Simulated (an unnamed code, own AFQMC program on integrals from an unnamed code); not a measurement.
# WF (quartet): AFQMC on the coupled-cluster ladder at distance W1–F2 = 2.962 Å, def2-SVP

How near does AFQMC come to the top of the ladder for WF (quartet)?

Program: unnamed code, Gaussian basis, and an in-house AFQMC program on its integrals; all values are calculated. Level of theory: def2-SVP, frozen cores. These are calculated values, not measurements.

The runs, in order: PBE (unrestricted); r2SCAN (unrestricted); PBE0 (unrestricted); B3LYP (unrestricted); wB97M-V (unrestricted); B2PLYP (unrestricted); CCSD(T) on UHF; Phaseless AFQMC, CISD trial on UHF; CCSD(T) on ROHF; Phaseless AFQMC, CISD trial on ROHF; Phaseless AFQMC, single-determinant trial on ROHF.

5 further runs of the same task are left out: 1 for a known fault of the program, 4 that didn't finish. Runs told in other sessions of the task aren't counted.

### Step 1. What is computed

The geometry derives from a PBE0/def2-TZVP stationary point (not a proven minimum). One bond is set to the value named and the two fragments are kept rigid. No spin-orbit coupling is included. Elements past krypton take def2 core potentials.

2 atoms, charge 0, spin multiplicity 4.

Atoms are counted from 1 here; the program's logs count them from 0.

No contacts short enough for the rule that draws bonds.

Geometry (Å):

```
W     0.0000    0.0000    0.0000
F     0.0000    0.0000    2.9620
```

### Step 2. PBE (unrestricted)

The input, in.yaml:

```yaml
crystal:
  periodic: [false, false, false]
  atoms:
    - {symbol: W, position_ang: [0.000000, 0.000000, 0.000000]}
    - {symbol: F, position_ang: [0.000000, 0.000000, 2.962000]}
basis:
  gaussian: {orbitals: def2-SVP}
magnetization: {spin_polarized: true, initial_magnetization: 3}
hamiltonian: {xc: {name: PBE}}
output: {orbitals: {seedname: orbitals}}
```

Command:

```
$ dft run in.yaml --threads 1 --pin off --events-out ev --progress --plain --max-ram 1382MiB
```

The program printed:

```text
Functional definition: PBE
  name "PBE"
  cite "Perdew, Burke & Ernzerhof, Phys. Rev. Lett. 77, 3865 (1996) doi:10.1103/PhysRevLett.77.3865"
  parent pbe
  parameter kappa = 0.804
  parameter beta = 0.06672455060314922
  exchange = pbe_x(kappa = kappa, mu = beta*pi^2/3)
  correlation = pbe_c(beta = beta)
455 factors; their error is unknown
mean field evaluation 1: about -4524.5364 eV, gradient 3.5e1 eV
mean field evaluation 2: about -4157.2659 eV, gradient 1.4e2 eV
mean field evaluation 4: about -4407.7901 eV, gradient 1.5e2 eV
mean field evaluation 8: about -4525.7752 eV, gradient 2.2e1 eV
mean field evaluation 16: about -4531.8639 eV, gradient 1.0e0 eV
mean field evaluation 32: about -4532.0493 eV, gradient 2.5e-5 eV
mean field evaluation 64: about -4531.8577 eV, gradient 3.4e-2 eV
mean field evaluation 96: about -4531.8762 eV, gradient 7.7e-1 eV
mean field evaluation 128: about -4531.8576 eV, gradient 1.0e-1 eV
mean field evaluation 160: about -4531.0763 eV, gradient 7.3e0 eV
mean field evaluation 192: about -4529.0075 eV, gradient 1.8e1 eV
mean field evaluation 224: about -4532.0183 eV, gradient 2.3e-1 eV
mean field evaluation 256: about -4531.6659 eV, gradient 5.0e-1 eV
mean field evaluation 288: about -4530.5950 eV, gradient 6.0e0 eV
mean field evaluation 320: about -4530.7083 eV, gradient 2.8e0 eV
mean field evaluation 352: about -4531.5991 eV, gradient 8.3e-1 eV
mean field -4532.04926146 eV, -166.5497384252 hartree, gradient 7.9e-6 eV, S^2 4.769986; 28 other end points of the search recorded, 0 dependent functions left out
reference -4532.04929518 eV, -166.5497396644 hartree; 13, 10 occupied and 33, 36 virtual orbitals, 455 factors
Total energy: -4532.04929518 eV, -166.5497396644 hartree
```

It took 19 s on 1 thread of Intel Xeon 6975P-C (Granite Rapids), shared host.

From the report: ⟨S²⟩ of the determinant 4.770 (pure quartet: 3.75). The determinant of PBE (⟨S²⟩ 4.77) is far from a pure spin state, so its energy mixes those of several spin states; that is harmless only where they are near-degenerate.

### Step 3. r2SCAN (unrestricted)

Edit in.yaml of step 2 so:

```diff
@@ -8,3 +8,2 @@
 magnetization: {spin_polarized: true, initial_magnetization: 3}
-hamiltonian: {xc: {name: PBE}}
-output: {orbitals: {seedname: orbitals}}
+hamiltonian: {xc: {name: r2SCAN}}
```

Launched as before.

The program printed (excerpt; [...] marks lines left out):

```text
Functional definition: r2SCAN
  name "r2SCAN"
  cite "Furness, Kaplan, Ning, Perdew & Sun, J. Phys. Chem. Lett. 11, 8208 (2020) doi:10.1021/acs.jpclett.0c02405"
  cite "Furness, Kaplan, Ning, Perdew & Sun, J. Phys. Chem. Lett. 11, 9248 (2020) doi:10.1021/acs.jpclett.0c03077"
  parent r2scan
[...]
455 factors; their error is unknown
[...]
mean field -4533.55084396 eV, -166.6049205645 hartree, gradient 5.4e-6 eV, S^2 4.958738; 23 other end points of the search recorded, 0 dependent functions left out
reference -4533.55086394 eV, -166.6049212985 hartree; 13, 10 occupied and 33, 36 virtual orbitals, 455 factors
Total energy: -4533.55086394 eV, -166.6049212985 hartree
```

Wall time 36 s (1 thread of Intel Xeon 6975P-C (Granite Rapids), shared host).

From the report: ⟨S²⟩ of the determinant 4.959 (pure quartet: 3.75). The determinant of r2SCAN (⟨S²⟩ 4.96) is far from a pure spin state, so its energy mixes those of several spin states; that is harmless only where they are near-degenerate.

### Step 4. PBE0 (unrestricted)

Edit in.yaml of step 3 so:

```diff
@@ -8,2 +8,3 @@
 magnetization: {spin_polarized: true, initial_magnetization: 3}
-hamiltonian: {xc: {name: r2SCAN}}
+hamiltonian: {xc: {name: PBE0}}
+output: {orbitals: {seedname: orbitals}}
```

The command is unchanged.

The program printed (excerpt; [...] marks lines left out):

```text
Functional definition: PBE0
  name "PBE0"
  cite "Adamo & Barone, J. Chem. Phys. 110, 6158 (1999) doi:10.1063/1.478522"
  cite "Perdew, Burke & Ernzerhof, Phys. Rev. Lett. 77, 3865 (1996) doi:10.1103/PhysRevLett.77.3865"
  parent pbe
[...]
443 factors; integrals over basis functions are off by at most 5.7e-4 eV
[...]
mean field -4530.59009919 eV, -166.4961152011 hartree, gradient 9.6e-6 eV, S^2 4.914644; 17 other end points of the search recorded, 0 dependent functions left out
reference -4530.59012458 eV, -166.4961161339 hartree; 13, 10 occupied and 33, 36 virtual orbitals, 443 factors
Total energy: -4530.59012458 eV, -166.4961161339 hartree
```

Run time: 13 s. Hardware: 1 thread of Intel Xeon 6975P-C (Granite Rapids), shared host.

From the report: ⟨S²⟩ of the determinant 4.915 (pure quartet: 3.75). The determinant of PBE0 (⟨S²⟩ 4.91) is far from a pure spin state, so its energy mixes those of several spin states; that is harmless only where they are near-degenerate.

### Step 5. B3LYP (unrestricted)

Edit in.yaml of step 4 so:

```diff
@@ -8,3 +8,2 @@
 magnetization: {spin_polarized: true, initial_magnetization: 3}
-hamiltonian: {xc: {name: PBE0}}
-output: {orbitals: {seedname: orbitals}}
+hamiltonian: {xc: {name: B3LYP}}
```

Launched as before.

The program printed (excerpt; [...] marks lines left out):

```text
Functional definition: B3LYP
  name "B3LYP"
  cite "Stephens, Devlin, Chabalowski & Frisch, J. Phys. Chem. 98, 11623 (1994) doi:10.1021/j100096a001"
  cite "Becke, Phys. Rev. A 38, 3098 (1988) doi:10.1103/PhysRevA.38.3098"
  cite "Lee, Yang & Parr, Phys. Rev. B 37, 785 (1988) doi:10.1103/PhysRevB.37.785"
  cite "Vosko, Wilk & Nusair, Can. J. Phys. 58, 1200 (1980) doi:10.1139/p80-159"
[...]
443 factors; integrals over basis functions are off by at most 5.7e-4 eV
[...]
mean field -4534.20884085 eV, -166.6291015041 hartree, gradient 4.0e-6 eV, S^2 4.751877; 18 other end points of the search recorded, 0 dependent functions left out
reference -4534.20901634 eV, -166.6291079533 hartree; 13, 10 occupied and 33, 36 virtual orbitals, 443 factors
Total energy: -4534.20901634 eV, -166.6291079533 hartree
```

It took 14 s on 1 thread of Intel Xeon 6975P-C (Granite Rapids), shared host.

From the report: ⟨S²⟩ of the determinant 4.752 (pure quartet: 3.75). The determinant of B3LYP (⟨S²⟩ 4.75) is far from a pure spin state, so its energy mixes those of several spin states; that is harmless only where they are near-degenerate.

### Step 6. wB97M-V (unrestricted)

Edit in.yaml of step 5 so:

```diff
@@ -8,2 +8,3 @@
 magnetization: {spin_polarized: true, initial_magnetization: 3}
-hamiltonian: {xc: {name: B3LYP}}
+hamiltonian: {xc: {name: wB97M-V}}
+output: {orbitals: {seedname: orbitals}}
```

Launched as before.

The program printed (excerpt; [...] marks lines left out):

```text
Functional definition: wB97M-V
  name "wB97M-V"
  cite "Mardirossian & Head-Gordon, J. Chem. Phys. 144, 214110 (2016) doi:10.1063/1.4952647"
  cite "Becke, J. Chem. Phys. 107, 8554 (1997) doi:10.1063/1.475007"
  cite "Vydrov & Van Voorhis, J. Chem. Phys. 133, 244103 (2010) doi:10.1063/1.3521275"
  # Of w^i u^j: cxij and so on, Table III.
[...]
  gx(w, u) = 1 - cx + cx01*u + cx10*w
  gss(w, u) = css00 + css04*u^4 + css10*w + css20*w^2 + css43*w^4*u^3
  gos(w, u) = cos00 + cos10*w + (cos20 + cos21*u)*w^2 + (cos60 + cos61*u)*w^6
[...]
      + integral(e_c_pw_mod_opposite_spin*gos(b97_w_opposite, b97_u_opposite)) + vv10(b, c)
443 factors; integrals over basis functions are off by at most 5.7e-4 eV
99 factors; integrals over basis functions are off by at most 8.1e-4 eV
[...]
mean field -4530.08663264 eV, -166.4776131467 hartree, gradient 9.6e-6 eV, S^2 4.667694; 19 other end points of the search recorded, 0 dependent functions left out
reference -4530.08667292 eV, -166.4776146268 hartree; 13, 10 occupied and 33, 36 virtual orbitals, 443 factors
Total energy: -4530.08667292 eV, -166.4776146268 hartree
```

Run time: 55 s. Hardware: 1 thread of Intel Xeon 6975P-C (Granite Rapids), shared host; peak memory 0.26 GiB.

From the report: ⟨S²⟩ of the determinant 4.668 (pure quartet: 3.75). The determinant of wB97M-V (⟨S²⟩ 4.67) is far from a pure spin state, so its energy mixes those of several spin states; that is harmless only where they are near-degenerate.

### Step 7. B2PLYP (unrestricted)

Edit in.yaml of step 6 so:

```diff
@@ -8,3 +8,3 @@
 magnetization: {spin_polarized: true, initial_magnetization: 3}
-hamiltonian: {xc: {name: wB97M-V}}
-output: {orbitals: {seedname: orbitals}}
+hamiltonian: {xc: {name: B2PLYP}}
+correlation: {electrons: outside_noble_gas}
```

Launched as before.

The program printed (excerpt; [...] marks lines left out):

```text
Functional definition: B2PLYP
  name "B2PLYP"
  cite "Grimme, J. Chem. Phys. 124, 034108 (2006) doi:10.1063/1.2148954"
  cite "Becke, Phys. Rev. A 38, 3098 (1988) doi:10.1103/PhysRevA.38.3098"
  cite "Lee, Yang & Parr, Phys. Rev. B 37, 785 (1988) doi:10.1103/PhysRevB.37.785"
[...]
443 factors; integrals over basis functions are off by at most 5.7e-4 eV
[...]
mean field -4523.57695061 eV, -166.2383867442 hartree, gradient 2.3e-7 eV, S^2 4.891987; 20 other end points of the search recorded, 0 dependent functions left out
5 core orbitals not correlated: weight in the atoms' cores, before any rotation towards them, 1.000 or more for the frozen orbitals, at most 0.000 for the correlated occupied ones
reference -4523.57706124 eV, -166.2383908099 hartree; 8, 5 occupied and 33, 36 virtual orbitals, 443 factors
second order -7.82348196 eV of doubles, -0.00000000 eV of singles
Total energy: -4525.68940137 eV, -166.3160178778 hartree
```

Wall time 29 s (1 thread of Intel Xeon 6975P-C (Granite Rapids), shared host).

From the report: ⟨S²⟩ of the determinant 4.892 (pure quartet: 3.75). The determinant of B2PLYP (⟨S²⟩ 4.89) is far from a pure spin state, so its energy mixes those of several spin states; that is harmless only where they are near-degenerate.

### Step 8. CCSD(T) on UHF

Edit in.yaml of step 7 so:

```diff
@@ -8,3 +8,2 @@
 magnetization: {spin_polarized: true, initial_magnetization: 3}
-hamiltonian: {xc: {name: B2PLYP}}
-correlation: {electrons: outside_noble_gas}
+correlation: {method: ccsd_t, electrons: outside_noble_gas, hamiltonian_folder: ham}
```

The command is unchanged.

The program printed (excerpt; [...] marks lines left out):

```text
Functional definition: HF
  name "HF"
  cite "Fock, Z. Phys. 61, 126 (1930) doi:10.1007/BF01340294"
  parent pbe
[...]
443 factors; integrals over basis functions are off by at most 5.7e-4 eV
[...]
mean field -4506.20182424 eV, -165.5998626275 hartree, gradient 3.3e-9 eV, S^2 5.042862; 32 other end points of the search recorded, 0 dependent functions left out
determinant -4506.20182424 eV, -165.5998626275 hartree, with singles and doubles -4512.82245692 eV, -165.8431663910 hartree
determinant -4506.10822465 eV, -165.5964229061 hartree, with singles and doubles -4512.70838623 eV, -165.8389743702 hartree
determinant -4506.07857653 eV, -165.5953333575 hartree, with singles and doubles -4512.69688233 eV, -165.8385516098 hartree
determinant -4506.04866639 eV, -165.5942341805 hartree, with singles and doubles -4512.31159153 eV, -165.8243924340 hartree
[...]
determinant -4505.92527967 eV, -165.5896998021 hartree, with singles and doubles -4512.23435890 eV, -165.8215541871 hartree
determinant -4504.12056655 eV, -165.5233778183 hartree, with singles and doubles -4512.06249031 eV, -165.8152381330 hartree
5 core orbitals not correlated: weight in the atoms' cores, before any rotation towards them, 1.000 or more for the frozen orbitals, at most 0.000 for the correlated occupied ones
reference -4506.20182424 eV, -165.5998626275 hartree; 8, 5 occupied and 33, 36 virtual orbitals, 443 factors
second order -5.74788010 eV of doubles, -0.00000000 eV of singles
cycle   1  -6.78794574 eV  change   -1.6e-6 eV  update   6.2e-6
[...]
cycle   8  -6.78797016 eV  change   -2.4e-6 eV  update   1.4e-6
perturbative correction -0.32951732 eV, -0.0121095382 hartree
WARN: the results are in doubt because among natural orbitals the method converges to other amplitudes
Total energy: -4513.31931172 eV, -165.8614254680 hartree
In doubt: among natural orbitals the method converges to other amplitudes
```

Wall time 39 s (1 thread of Intel Xeon 6975P-C (Granite Rapids), shared host).

From the report: ⟨S²⟩ of the determinant 5.043 (pure quartet: 3.75); correlation -7.1175 eV; T1 0.105; largest double amplitude 0.26. The determinant of CCSD(T) (⟨S²⟩ 5.04) is far from a pure spin state, so its energy mixes those of several spin states; high orders of coupled cluster remove much of that, low ones don't. The program marks this result as in doubt; its last lines say why.

This run also writes the integrals to the folder ham.

### Step 9. Phaseless AFQMC, CISD trial on UHF

It reads the integrals that the CCSD(T) run on this determinant wrote.

Command:

```
$ afqmc ham --method phaseless --trial cisd --walkers 60 --populations 1 --least-time 40 --time-step 0.005 --steps-per-block 50 --equilibration-blocks 40 --max-blocks 300 --target-error 0.00086 --factor-cut 1e-05 --start spin_pure --seed 4365 --release-times 0.24,0.6,1.2,1.8,2.6 --release-step 0.04 --release-every 4 --taylor-order 6
```

The program printed:

```text
orbitals 41  electrons 8 5  factors 302 of 443
reference energy -165.59986263 Eh
CCSD correlation -0.24945344 Eh in 33 cycles, weight of the determinant in the CISD state 0.5942
energy of the start -165.847960 Eh
 block  time / (1/Eh)  mean weight  energy / Eh
     1     0.250  1.0022  -165.845675
     2     0.500  1.0021  -165.846014
     3     0.750  0.9996  -165.849679
     4     1.000  1.0006  -165.849643
     5     1.250  1.0011  -165.847582
     6     1.500  1.0021  -165.846451
     7     1.750  0.9984  -165.848758
     8     2.000  0.9980  -165.845674
     9     2.250  1.0014  -165.845356
    10     2.500  1.0011  -165.849951
    13     3.250  1.0009  -165.850303
    19     4.750  1.0001  -165.852828
    25     6.250  1.0015  -165.865645
    31     7.750  0.9985  -165.846722
    37     9.250  0.9994  -165.849743
    43    10.750  1.0039  -165.860685
    49    12.250  1.0000  -165.853371
    55    13.750  1.0034  -165.887679
    61    15.250  1.0009  -165.855437
    67    16.750  0.9976  -165.864137
    73    18.250  1.0003  -165.856124
    79    19.750  0.9995  -165.852801
    85    21.250  0.9981  -165.845203
    91    22.750  0.9995  -165.850735
    97    24.250  1.0018  -165.851540
   103    25.750  0.9987  -165.863902
   109    27.250  0.9995  -165.849307
   115    28.750  1.0026  -165.848625
   121    30.250  0.9974  -165.869459
   127    31.750  1.0043  -165.841048
   133    33.250  1.0019  -165.840566
   139    34.750  0.9978  -165.853841
   145    36.250  0.9990  -165.837244
   151    37.750  1.0041  -165.849128
   157    39.250  1.0032  -165.852063
   163    40.750  0.9995  -165.848808
   169    42.250  1.0027  -165.856979
   175    43.750  1.0018  -165.855697
   181    45.250  0.9993  -165.836127
   187    46.750  0.9870  -165.869465
   193    48.250  0.9999  -165.849077
   199    49.750  0.9992  -165.852771
   205    51.250  0.9996  -165.856184
   211    52.750  0.9960  -165.861599
   217    54.250  1.0016  -165.855517
   223    55.750  1.0014  -165.868162
   229    57.250  1.0023  -165.847942
   235    58.750  0.9998  -165.845306
blocks merged  error / Eh  count
     1  0.000659  200
     2  0.000761  100
     4  0.000819  50
     8  0.000837  25
    16  0.000932  12
released: time / (1/Eh)  energy / Eh  error  mean overlap
  0.24  -165.853332  0.001327  0.9889
  0.60  -165.853204  0.001745  0.9706
  1.20  -165.848090  0.002910  1.0042
  1.80  -165.854860  0.004241  0.9874
  2.60  -165.860655  0.007833  0.8723
energy -165.852359 +/- 0.000837 Eh
```

Energy -4513.0726 ± 0.0228 eV. Caveats: constraint bias not in the error; other amplitudes.

### Step 10. CCSD(T) on ROHF

Edit in.yaml of step 8 so:

```diff
@@ -7,3 +7,3 @@
   gaussian: {orbitals: def2-SVP}
-magnetization: {spin_polarized: true, initial_magnetization: 3}
+magnetization: {spin_polarized: false, initial_magnetization: 3}
 correlation: {method: ccsd_t, electrons: outside_noble_gas, hamiltonian_folder: ham}
```

Command:

```
$ dft run in.yaml --threads 1 --pin off --events-out ev --progress --plain --max-ram 1382MiB
```

The program printed (excerpt; [...] marks lines left out):

```text
Functional definition: HF
  name "HF"
  cite "Fock, Z. Phys. 61, 126 (1930) doi:10.1007/BF01340294"
  parent pbe
[...]
443 factors; integrals over basis functions are off by at most 5.7e-4 eV
[...]
mean field -4504.27250930 eV, -165.5289616113 hartree, gradient 1.6e-6 eV, S^2 3.750000; 51 other end points of the search recorded, 0 dependent functions left out
[...]
determinant -4504.27250930 eV, -165.5289616113 hartree, with singles and doubles -4512.27349762 eV, -165.8229925086 hartree
determinant -4504.01792679 eV, -165.5196058764 hartree, with singles and doubles -4511.85826909 eV, -165.8077331416 hartree
determinant -4503.95262454 eV, -165.5172060630 hartree, with singles and doubles -4511.58746709 eV, -165.7977813516 hartree
determinant -4503.86584473 eV, -165.5140169640 hartree, with singles and doubles -4511.42212239 eV, -165.7917050459 hartree
[...]
determinant -4502.22667942 eV, -165.4537787498 hartree, with singles and doubles -4509.75441776 eV, -165.7304180313 hartree
determinant -4504.27250930 eV, -165.5289616113 hartree, with singles and doubles -4512.53841808 eV, -165.8327281560 hartree
determinant -4504.01792679 eV, -165.5196058764 hartree, with singles and doubles -4512.01145030 eV, -165.8133624475 hartree
[...]
unrestricted determinant -4506.20182424 eV, -165.5998626275 hartree, S^2 5.0429
5 core orbitals not correlated: weight in the atoms' cores, before any rotation towards them, 1.000 or more for the frozen orbitals, at most 0.000 for the correlated occupied ones
reference -4504.27250930 eV, -165.5289616113 hartree; 8, 5 occupied and 33, 36 virtual orbitals, 443 factors
second order -7.31953606 eV of doubles, -0.03016576 eV of singles
cycle   1  -8.26590833 eV  change    4.4e-7 eV  update   6.5e-6
[...]
cycle   6  -8.26587851 eV  change    2.3e-6 eV  update   2.8e-6
perturbative correction -0.41416462 eV, -0.0152202692 hartree
Total energy: -4512.95255243 eV, -165.8479473128 hartree
```

It took 45 s on 1 thread of Intel Xeon 6975P-C (Granite Rapids), shared host.

From the report: correlation -8.6800 eV; T1 0.166; largest double amplitude 0.17.

This run also writes the integrals to the folder ham.

[end of part 1 of 2]
